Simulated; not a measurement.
**SiGeH6 (singlet): PBE-QIDH, RKS PBE0, RPA-PBE over a scan of the distance Ge1–H5 along a hydrogen transfer, cc-pVDZ**

How well do these functionals follow the top wave-function level for SiGeH6 (singlet) over a scan of the distance Ge1–H5 along a hydrogen transfer?

Program: an electronic-structure code, Gaussian basis. Level of theory: cc-pVDZ, all electrons in the functionals, frozen cores in the correlation of double hybrids and RPA. These are calculated values, not measurements.

Plan: PBE-QIDH, RKS PBE0, RPA-PBE, at 1.427 Å; 1.534 Å; 1.659 Å; 1.783 Å; 1.907 Å; 2.031 Å; 2.156 Å; 2.280 Å; 2.404 Å.

8 further runs of the same task are left out: 6 that didn't finish, 2 set aside as unsound or not needed.

**1. What is computed**

The geometry derives from fragments relaxed apart (PBE0/def2-TZVP) and kept rigid, so it is no stationary point. A hydrogen atom is moved between rigid fragments. No spin-orbit coupling is included. The filled d shell of Ge may be among the frozen orbitals whatever the setting's name suggests; the logs give the count.

8 atoms, charge 0, spin multiplicity 1.

Atoms are counted from 1 here; the program's logs count them from 0.

Bond lengths: Ge1–H2 1.534 Å, Ge1–H3 1.534 Å, Ge1–H4 1.534 Å, Ge1–H5 1.534 Å, Si6–H7 1.526 Å, Si6–H8 1.526 Å. Angles: H2–Ge1–H3 109.5°, H2–Ge1–H4 109.5°, H2–Ge1–H5 109.5°, H3–Ge1–H4 109.5°, H3–Ge1–H5 109.5°, H4–Ge1–H5 109.5°, H7–Si6–H8 91.2°.

Coordinates:

```
Ge   -1.0953    0.0165    0.0000
H    -1.6067    1.4631    0.0000
H    -1.6067   -0.7068    1.2528
H    -1.6067   -0.7068   -1.2528
H     0.4391    0.0165    0.0000
Si    2.7487    0.0165    0.0000
H     3.3609   -0.8578    1.0900
H     3.3609   -0.8578   -1.0900
```

No dispersion term is added.

The geometry shown and the zero of energy belong to the point 1.534 Å. The yardstick, UCCSD(T), and other wave-function levels (R restricted, U unrestricted, valence and pair active spaces) come from earlier runs.

**2. PBE-QIDH, 1.427 Å**

in.yaml reads:

```yaml
crystal:
  periodic: [false, false, false]
  atoms:
    - {symbol: Ge, position_ang: [-1.094241, 0.016507, 0.000000]}
    - {symbol: H, position_ang: [-1.605691, 1.463106, 0.000001]}
    - {symbol: H, position_ang: [-1.605691, -0.706793, 1.252791]}
    - {symbol: H, position_ang: [-1.605691, -0.706793, -1.252792]}
    - {symbol: H, position_ang: [0.332759, 0.016507, 0.000000]}
    - {symbol: Si, position_ang: [2.749759, 0.016507, 0.000000]}
    - {symbol: H, position_ang: [3.361939, -0.857778, 1.090012]}
    - {symbol: H, position_ang: [3.361939, -0.857777, -1.090013]}
basis:
  gaussian: {orbitals: cc-pVDZ}
magnetization: {spin_polarized: true, initial_magnetization: 0}
hamiltonian: {xc: {name: PBE-QIDH}}
correlation: {electrons: outside_noble_gas}
```

On the command line:

```
$ dft run in.yaml --threads 1 --pin off --events-out ev --progress --plain --max-ram 2393MiB
```

What it wrote, shortened:

```text
Functional definition: PBE-QIDH
  name "PBE-QIDH"
  cite "Brémond, Sancho-García, Pérez-Jiménez & Adamo, J. Chem. Phys. 141, 031101 (2014) doi:10.1063/1.4890314"
  cite "Perdew, Burke & Ernzerhof, Phys. Rev. Lett. 77, 3865 (1996) doi:10.1103/PhysRevLett.77.3865"
[...]
768 factors; integrals over basis functions are off by at most 1.2e-3 eV
[...]
mean field -64463.60200167 eV, -2368.9936785627 hartree, gradient 1.6e-6 eV, S^2 0.120194; 3 other end points of the search recorded, 0 dependent functions left out
19 core orbitals not correlated: weight in the atoms' cores, before any rotation towards them, 0.999 or more for the frozen orbitals, at most 0.001 for the correlated occupied ones
reference -64463.60201473 eV, -2368.9936790423 hartree; 7, 7 occupied and 49, 49 virtual orbitals, 768 factors
second order -6.33926702 eV of doubles, -0.00000000 eV of singles
Total energy: -64465.71510373 eV, -2369.0713336311 hartree
```

It took 8.5 s on 1 thread of Intel Xeon Platinum 8375C at 2.90GHz, shared host.

From the report: ⟨S²⟩ of the determinant 0.120 (pure singlet: 0.00).

**3. PBE-QIDH, 1.534 Å**

in.yaml reads:

```yaml
crystal:
  periodic: [false, false, false]
  atoms:
    - {symbol: Ge, position_ang: [-1.095255, 0.016507, 0.000000]}
    - {symbol: H, position_ang: [-1.606705, 1.463106, 0.000001]}
    - {symbol: H, position_ang: [-1.606704, -0.706793, 1.252791]}
    - {symbol: H, position_ang: [-1.606705, -0.706793, -1.252792]}
    - {symbol: H, position_ang: [0.439095, 0.016507, 0.000000]}
    - {symbol: Si, position_ang: [2.748745, 0.016507, 0.000000]}
    - {symbol: H, position_ang: [3.360926, -0.857778, 1.090012]}
    - {symbol: H, position_ang: [3.360925, -0.857777, -1.090013]}
basis:
  gaussian: {orbitals: cc-pVDZ}
magnetization: {spin_polarized: true, initial_magnetization: 0}
hamiltonian: {xc: {name: PBE-QIDH}}
correlation: {electrons: outside_noble_gas}
```

Same command.

What it wrote, shortened:

```text
Functional definition: PBE-QIDH
  name "PBE-QIDH"
  cite "Brémond, Sancho-García, Pérez-Jiménez & Adamo, J. Chem. Phys. 141, 031101 (2014) doi:10.1063/1.4890314"
  cite "Perdew, Burke & Ernzerhof, Phys. Rev. Lett. 77, 3865 (1996) doi:10.1103/PhysRevLett.77.3865"
[...]
768 factors; integrals over basis functions are off by at most 1.1e-3 eV
[...]
mean field -64463.71445296 eV, -2368.9978110713 hartree, gradient 1.1e-6 eV, S^2 0.109919; 3 other end points of the search recorded, 0 dependent functions left out
19 core orbitals not correlated: weight in the atoms' cores, before any rotation towards them, 0.999 or more for the frozen orbitals, at most 0.000 for the correlated occupied ones
reference -64463.71446597 eV, -2368.9978115495 hartree; 7, 7 occupied and 49, 49 virtual orbitals, 768 factors
second order -6.38833386 eV of doubles, -0.00000000 eV of singles
Total energy: -64465.84391059 eV, -2369.0760671959 hartree
```

Run time: 8 s. Hardware: 1 thread of Intel Xeon Platinum 8375C at 2.90GHz, shared host.

From the report: ⟨S²⟩ of the determinant 0.110 (pure singlet: 0.00).

**4. PBE-QIDH, 1.659 Å**

in.yaml reads:

```yaml
crystal:
  periodic: [false, false, false]
  atoms:
    - {symbol: Ge, position_ang: [-1.096431, 0.016507, 0.000000]}
    - {symbol: H, position_ang: [-1.607881, 1.463106, 0.000001]}
    - {symbol: H, position_ang: [-1.607881, -0.706793, 1.252791]}
    - {symbol: H, position_ang: [-1.607881, -0.706793, -1.252792]}
    - {symbol: H, position_ang: [0.562569, 0.016507, 0.000000]}
    - {symbol: Si, position_ang: [2.747569, 0.016507, 0.000000]}
    - {symbol: H, position_ang: [3.359749, -0.857778, 1.090012]}
    - {symbol: H, position_ang: [3.359749, -0.857777, -1.090013]}
basis:
  gaussian: {orbitals: cc-pVDZ}
magnetization: {spin_polarized: true, initial_magnetization: 0}
hamiltonian: {xc: {name: PBE-QIDH}}
correlation: {electrons: outside_noble_gas}
```

Same command.

What it wrote, shortened:

```text
Functional definition: PBE-QIDH
  name "PBE-QIDH"
  cite "Brémond, Sancho-García, Pérez-Jiménez & Adamo, J. Chem. Phys. 141, 031101 (2014) doi:10.1063/1.4890314"
  cite "Perdew, Burke & Ernzerhof, Phys. Rev. Lett. 77, 3865 (1996) doi:10.1103/PhysRevLett.77.3865"
[...]
768 factors; integrals over basis functions are off by at most 1.4e-3 eV
[...]
mean field -64463.61051783 eV, -2368.9939915257 hartree, gradient 1.2e-6 eV, S^2 0.120657; 3 other end points of the search recorded, 0 dependent functions left out
19 core orbitals not correlated: weight in the atoms' cores, before any rotation towards them, 0.999 or more for the frozen orbitals, at most 0.000 for the correlated occupied ones
reference -64463.61053080 eV, -2368.9939920024 hartree; 7, 7 occupied and 49, 49 virtual orbitals, 768 factors
second order -6.44666154 eV of doubles, -0.00000000 eV of singles
Total energy: -64465.75941798 eV, -2369.0729621497 hartree
```

Run time: 9.5 s. Hardware: 1 thread of Intel Xeon Platinum 8375C at 2.90GHz, shared host.

From the report: ⟨S²⟩ of the determinant 0.121 (pure singlet: 0.00).

From 1.534 Å: +0.084 eV.

**5. PBE-QIDH, 1.783 Å**

in.yaml reads:

```yaml
crystal:
  periodic: [false, false, false]
  atoms:
    - {symbol: Ge, position_ang: [-1.097602, 0.016507, 0.000000]}
    - {symbol: H, position_ang: [-1.609052, 1.463106, 0.000001]}
    - {symbol: H, position_ang: [-1.609052, -0.706793, 1.252791]}
    - {symbol: H, position_ang: [-1.609052, -0.706793, -1.252792]}
    - {symbol: H, position_ang: [0.685398, 0.016507, 0.000000]}
    - {symbol: Si, position_ang: [2.746398, 0.016507, 0.000000]}
    - {symbol: H, position_ang: [3.358578, -0.857778, 1.090012]}
    - {symbol: H, position_ang: [3.358578, -0.857777, -1.090013]}
basis:
  gaussian: {orbitals: cc-pVDZ}
magnetization: {spin_polarized: true, initial_magnetization: 0}
hamiltonian: {xc: {name: PBE-QIDH}}
correlation: {electrons: outside_noble_gas}
```

Launched as before.

What it wrote, shortened:

```text
Functional definition: PBE-QIDH
  name "PBE-QIDH"
  cite "Brémond, Sancho-García, Pérez-Jiménez & Adamo, J. Chem. Phys. 141, 031101 (2014) doi:10.1063/1.4890314"
  cite "Perdew, Burke & Ernzerhof, Phys. Rev. Lett. 77, 3865 (1996) doi:10.1103/PhysRevLett.77.3865"
[...]
768 factors; integrals over basis functions are off by at most 1.6e-3 eV
[...]
mean field -64463.38538530 eV, -2368.9857180578 hartree, gradient 5.2e-6 eV, S^2 0.198895; 3 other end points of the search recorded, 0 dependent functions left out
19 core orbitals not correlated: weight in the atoms' cores, before any rotation towards them, 0.999 or more for the frozen orbitals, at most 0.000 for the correlated occupied ones
reference -64463.38539824 eV, -2368.9857185335 hartree; 7, 7 occupied and 49, 49 virtual orbitals, 768 factors
second order -6.47770584 eV of doubles, -0.00000000 eV of singles
Total energy: -64465.54463352 eV, -2369.0650689664 hartree
```

Run time: 7.5 s. Hardware: 1 thread of Intel Xeon Platinum 8375C at 2.90GHz, shared host.

From the report: ⟨S²⟩ of the determinant 0.199 (pure singlet: 0.00).

From 1.534 Å: +0.299 eV.

**6. PBE-QIDH, 1.907 Å**

in.yaml reads:

```yaml
crystal:
  periodic: [false, false, false]
  atoms:
    - {symbol: Ge, position_ang: [-1.098773, 0.016507, 0.000000]}
    - {symbol: H, position_ang: [-1.610223, 1.463106, 0.000001]}
    - {symbol: H, position_ang: [-1.610222, -0.706793, 1.252791]}
    - {symbol: H, position_ang: [-1.610223, -0.706793, -1.252792]}
    - {symbol: H, position_ang: [0.808227, 0.016507, 0.000000]}
    - {symbol: Si, position_ang: [2.745227, 0.016507, 0.000000]}
    - {symbol: H, position_ang: [3.357408, -0.857778, 1.090012]}
    - {symbol: H, position_ang: [3.357408, -0.857777, -1.090013]}
basis:
  gaussian: {orbitals: cc-pVDZ}
magnetization: {spin_polarized: true, initial_magnetization: 0}
hamiltonian: {xc: {name: PBE-QIDH}}
correlation: {electrons: outside_noble_gas}
```

Launched as before.

What it wrote, shortened:

```text
Functional definition: PBE-QIDH
  name "PBE-QIDH"
  cite "Brémond, Sancho-García, Pérez-Jiménez & Adamo, J. Chem. Phys. 141, 031101 (2014) doi:10.1063/1.4890314"
  cite "Perdew, Burke & Ernzerhof, Phys. Rev. Lett. 77, 3865 (1996) doi:10.1103/PhysRevLett.77.3865"
[...]
769 factors; integrals over basis functions are off by at most 1.6e-3 eV
[...]
mean field -64463.15523215 eV, -2368.9772600857 hartree, gradient 1.8e-6 eV, S^2 0.389433; 3 other end points of the search recorded, 0 dependent functions left out
19 core orbitals not correlated: weight in the atoms' cores, before any rotation towards them, 0.999 or more for the frozen orbitals, at most 0.001 for the correlated occupied ones
reference -64463.15524514 eV, -2368.9772605627 hartree; 7, 7 occupied and 49, 49 virtual orbitals, 769 factors
second order -6.43635899 eV of doubles, -0.00000000 eV of singles
Total energy: -64465.30069813 eV, -2369.0561045061 hartree
```

It took 7.5 s on 1 thread of Intel Xeon Platinum 8375C at 2.90GHz, shared host.

From the report: ⟨S²⟩ of the determinant 0.389 (pure singlet: 0.00).

From 1.534 Å: +0.543 eV.

**7. PBE-QIDH, 2.031 Å**

in.yaml reads:

```yaml
crystal:
  periodic: [false, false, false]
  atoms:
    - {symbol: Ge, position_ang: [-1.099943, 0.016507, 0.000000]}
    - {symbol: H, position_ang: [-1.611393, 1.463106, 0.000001]}
    - {symbol: H, position_ang: [-1.611393, -0.706793, 1.252791]}
    - {symbol: H, position_ang: [-1.611393, -0.706793, -1.252792]}
    - {symbol: H, position_ang: [0.931057, 0.016507, 0.000000]}
    - {symbol: Si, position_ang: [2.744057, 0.016507, 0.000000]}
    - {symbol: H, position_ang: [3.356237, -0.857778, 1.090012]}
    - {symbol: H, position_ang: [3.356237, -0.857777, -1.090013]}
basis:
  gaussian: {orbitals: cc-pVDZ}
magnetization: {spin_polarized: true, initial_magnetization: 0}
hamiltonian: {xc: {name: PBE-QIDH}}
correlation: {electrons: outside_noble_gas}
```

Launched as before.

What it wrote, shortened:

```text
Functional definition: PBE-QIDH
  name "PBE-QIDH"
  cite "Brémond, Sancho-García, Pérez-Jiménez & Adamo, J. Chem. Phys. 141, 031101 (2014) doi:10.1063/1.4890314"
  cite "Perdew, Burke & Ernzerhof, Phys. Rev. Lett. 77, 3865 (1996) doi:10.1103/PhysRevLett.77.3865"
[...]
768 factors; integrals over basis functions are off by at most 1.6e-3 eV
[...]
mean field -64463.03556873 eV, -2368.9728625361 hartree, gradient 1.9e-6 eV, S^2 0.629195; 3 other end points of the search recorded, 0 dependent functions left out
19 core orbitals not correlated: weight in the atoms' cores, before any rotation towards them, 0.999 or more for the frozen orbitals, at most 0.001 for the correlated occupied ones
reference -64463.03558186 eV, -2368.9728630186 hartree; 7, 7 occupied and 49, 49 virtual orbitals, 768 factors
second order -6.32389659 eV of doubles, -0.00000000 eV of singles
Total energy: -64465.14354739 eV, -2369.0503293230 hartree
```

It took 13 s on 1 thread of Intel Xeon Platinum 8375C at 2.90GHz, shared host.

From the report: ⟨S²⟩ of the determinant 0.629 (pure singlet: 0.00). The determinant is far from a pure spin state, so its energy mixes those of several spin states (harmless only where they are near-degenerate, as at dissociation).

From 1.534 Å: +0.700 eV.

**8. PBE-QIDH, 2.156 Å**

in.yaml reads:

```yaml
crystal:
  periodic: [false, false, false]
  atoms:
    - {symbol: Ge, position_ang: [-1.101123, 0.016507, 0.000000]}
    - {symbol: H, position_ang: [-1.612573, 1.463106, 0.000001]}
    - {symbol: H, position_ang: [-1.612573, -0.706793, 1.252791]}
    - {symbol: H, position_ang: [-1.612573, -0.706793, -1.252792]}
    - {symbol: H, position_ang: [1.054877, 0.016507, 0.000000]}
    - {symbol: Si, position_ang: [2.742877, 0.016507, 0.000000]}
    - {symbol: H, position_ang: [3.355057, -0.857778, 1.090012]}
    - {symbol: H, position_ang: [3.355057, -0.857777, -1.090013]}
basis:
  gaussian: {orbitals: cc-pVDZ}
magnetization: {spin_polarized: true, initial_magnetization: 0}
hamiltonian: {xc: {name: PBE-QIDH}}
correlation: {electrons: outside_noble_gas}
```

Launched as before.

What it wrote, shortened:

```text
Functional definition: PBE-QIDH
  name "PBE-QIDH"
  cite "Brémond, Sancho-García, Pérez-Jiménez & Adamo, J. Chem. Phys. 141, 031101 (2014) doi:10.1063/1.4890314"
  cite "Perdew, Burke & Ernzerhof, Phys. Rev. Lett. 77, 3865 (1996) doi:10.1103/PhysRevLett.77.3865"
[...]
767 factors; integrals over basis functions are off by at most 1.3e-3 eV
[...]
mean field -64463.06269621 eV, -2368.9738594524 hartree, gradient 2.2e-6 eV, S^2 0.803262; 3 other end points of the search recorded, 0 dependent functions left out
19 core orbitals not correlated: weight in the atoms' cores, before any rotation towards them, 0.999 or more for the frozen orbitals, at most 0.001 for the correlated occupied ones
reference -64463.06270947 eV, -2368.9738599397 hartree; 7, 7 occupied and 49, 49 virtual orbitals, 767 factors
second order -6.20061199 eV of doubles, -0.00000000 eV of singles
Total energy: -64465.12958013 eV, -2369.0498160356 hartree
```

Wall time 9.5 s (1 thread of Intel Xeon Platinum 8375C at 2.90GHz, shared host).

From the report: ⟨S²⟩ of the determinant 0.803 (pure singlet: 0.00). The determinant is far from a pure spin state, so its energy mixes those of several spin states (harmless only where they are near-degenerate, as at dissociation).

From 1.534 Å: +0.714 eV.

**9. PBE-QIDH, 2.280 Å**

in.yaml reads:

```yaml
crystal:
  periodic: [false, false, false]
  atoms:
    - {symbol: Ge, position_ang: [-1.102294, 0.016507, 0.000000]}
    - {symbol: H, position_ang: [-1.613744, 1.463106, 0.000001]}
    - {symbol: H, position_ang: [-1.613743, -0.706793, 1.252791]}
    - {symbol: H, position_ang: [-1.613744, -0.706793, -1.252792]}
    - {symbol: H, position_ang: [1.177706, 0.016507, 0.000000]}
    - {symbol: Si, position_ang: [2.741706, 0.016507, 0.000000]}
    - {symbol: H, position_ang: [3.353887, -0.857778, 1.090012]}
    - {symbol: H, position_ang: [3.353887, -0.857777, -1.090013]}
basis:
  gaussian: {orbitals: cc-pVDZ}
magnetization: {spin_polarized: true, initial_magnetization: 0}
hamiltonian: {xc: {name: PBE-QIDH}}
correlation: {electrons: outside_noble_gas}
```

Same command.

What it wrote, shortened:

```text
Functional definition: PBE-QIDH
  name "PBE-QIDH"
  cite "Brémond, Sancho-García, Pérez-Jiménez & Adamo, J. Chem. Phys. 141, 031101 (2014) doi:10.1063/1.4890314"
  cite "Perdew, Burke & Ernzerhof, Phys. Rev. Lett. 77, 3865 (1996) doi:10.1103/PhysRevLett.77.3865"
[...]
767 factors; integrals over basis functions are off by at most 1.2e-3 eV
[...]
mean field -64463.14190562 eV, -2368.9767703446 hartree, gradient 2.8e-6 eV, S^2 0.896105; 3 other end points of the search recorded, 0 dependent functions left out
19 core orbitals not correlated: weight in the atoms' cores, before any rotation towards them, 0.999 or more for the frozen orbitals, at most 0.001 for the correlated occupied ones
reference -64463.14191893 eV, -2368.9767708339 hartree; 7, 7 occupied and 49, 49 virtual orbitals, 767 factors
second order -6.09776689 eV of doubles, -0.00000000 eV of singles
Total energy: -64465.17450790 eV, -2369.0514671005 hartree
```

Run time: 9 s. Hardware: 1 thread of Intel Xeon Platinum 8375C at 2.90GHz, shared host.

From the report: ⟨S²⟩ of the determinant 0.896 (pure singlet: 0.00). The determinant is far from a pure spin state, so its energy mixes those of several spin states (harmless only where they are near-degenerate, as at dissociation).

From 1.534 Å: +0.669 eV.

**10. PBE-QIDH, 2.404 Å**

in.yaml reads:

```yaml
crystal:
  periodic: [false, false, false]
  atoms:
    - {symbol: Ge, position_ang: [-1.103464, 0.016507, 0.000000]}
    - {symbol: H, position_ang: [-1.614914, 1.463106, 0.000001]}
    - {symbol: H, position_ang: [-1.614914, -0.706793, 1.252791]}
    - {symbol: H, position_ang: [-1.614914, -0.706793, -1.252792]}
    - {symbol: H, position_ang: [1.300536, 0.016507, 0.000000]}
    - {symbol: Si, position_ang: [2.740536, 0.016507, 0.000000]}
    - {symbol: H, position_ang: [3.352716, -0.857778, 1.090012]}
    - {symbol: H, position_ang: [3.352716, -0.857777, -1.090013]}
basis:
  gaussian: {orbitals: cc-pVDZ}
magnetization: {spin_polarized: true, initial_magnetization: 0}
hamiltonian: {xc: {name: PBE-QIDH}}
correlation: {electrons: outside_noble_gas}
```

The command is unchanged.

What it wrote, shortened:

```text
Functional definition: PBE-QIDH
  name "PBE-QIDH"
  cite "Brémond, Sancho-García, Pérez-Jiménez & Adamo, J. Chem. Phys. 141, 031101 (2014) doi:10.1063/1.4890314"
  cite "Perdew, Burke & Ernzerhof, Phys. Rev. Lett. 77, 3865 (1996) doi:10.1103/PhysRevLett.77.3865"
[...]
766 factors; integrals over basis functions are off by at most 1.3e-3 eV
[...]
mean field -64463.11041976 eV, -2368.9756132606 hartree, gradient 2.0e-6 eV, S^2 0.943514; 3 other end points of the search recorded, 0 dependent functions left out
19 core orbitals not correlated: weight in the atoms' cores, before any rotation towards them, 0.999 or more for the frozen orbitals, at most 0.001 for the correlated occupied ones
reference -64463.11043309 eV, -2368.9756137503 hartree; 7, 7 occupied and 49, 49 virtual orbitals, 766 factors
second order -6.02042035 eV of doubles, -0.00000000 eV of singles
Total energy: -64465.11723987 eV, -2369.0493625393 hartree
```

Wall time 9.5 s (1 thread of Intel Xeon Platinum 8375C at 2.90GHz, shared host).

From the report: ⟨S²⟩ of the determinant 0.944 (pure singlet: 0.00). The determinant is far from a pure spin state, so its energy mixes those of several spin states (harmless only where they are near-degenerate, as at dissociation).

From 1.534 Å: +0.727 eV.

**11. RKS PBE0, 1.427 Å**

in.yaml reads:

```yaml
crystal:
  periodic: [false, false, false]
  atoms:
    - {symbol: Ge, position_ang: [-1.094241, 0.016507, 0.000000]}
    - {symbol: H, position_ang: [-1.605691, 1.463106, 0.000001]}
    - {symbol: H, position_ang: [-1.605691, -0.706793, 1.252791]}
    - {symbol: H, position_ang: [-1.605691, -0.706793, -1.252792]}
    - {symbol: H, position_ang: [0.332759, 0.016507, 0.000000]}
    - {symbol: Si, position_ang: [2.749759, 0.016507, 0.000000]}
    - {symbol: H, position_ang: [3.361939, -0.857778, 1.090012]}
    - {symbol: H, position_ang: [3.361939, -0.857777, -1.090013]}
basis:
  gaussian: {orbitals: cc-pVDZ}
hamiltonian: {xc: {name: PBE0}}
```

Launched as before.

What it wrote, shortened:

```text
Functional definition: PBE0
  name "PBE0"
  cite "Adamo & Barone, J. Chem. Phys. 110, 6158 (1999) doi:10.1063/1.478522"
  cite "Perdew, Burke & Ernzerhof, Phys. Rev. Lett. 77, 3865 (1996) doi:10.1103/PhysRevLett.77.3865"
  parent pbe
[...]
768 factors; integrals over basis functions are off by at most 1.2e-3 eV
[...]
mean field -64478.90702948 eV, -2369.5561279606 hartree, gradient 2.8e-5 eV, S^2 0.000000; 0 other end points of the search recorded, 0 dependent functions left out
reference -64478.90706103 eV, -2369.5561291200 hartree; 26, 26 occupied and 49, 49 virtual orbitals, 768 factors
Total energy: -64478.90706103 eV, -2369.5561291200 hartree
```

Run time: 2.2 s. Hardware: 1 thread of Intel Xeon Platinum 8375C at 2.90GHz, shared host.

(Part 1 of 3 ends here.)
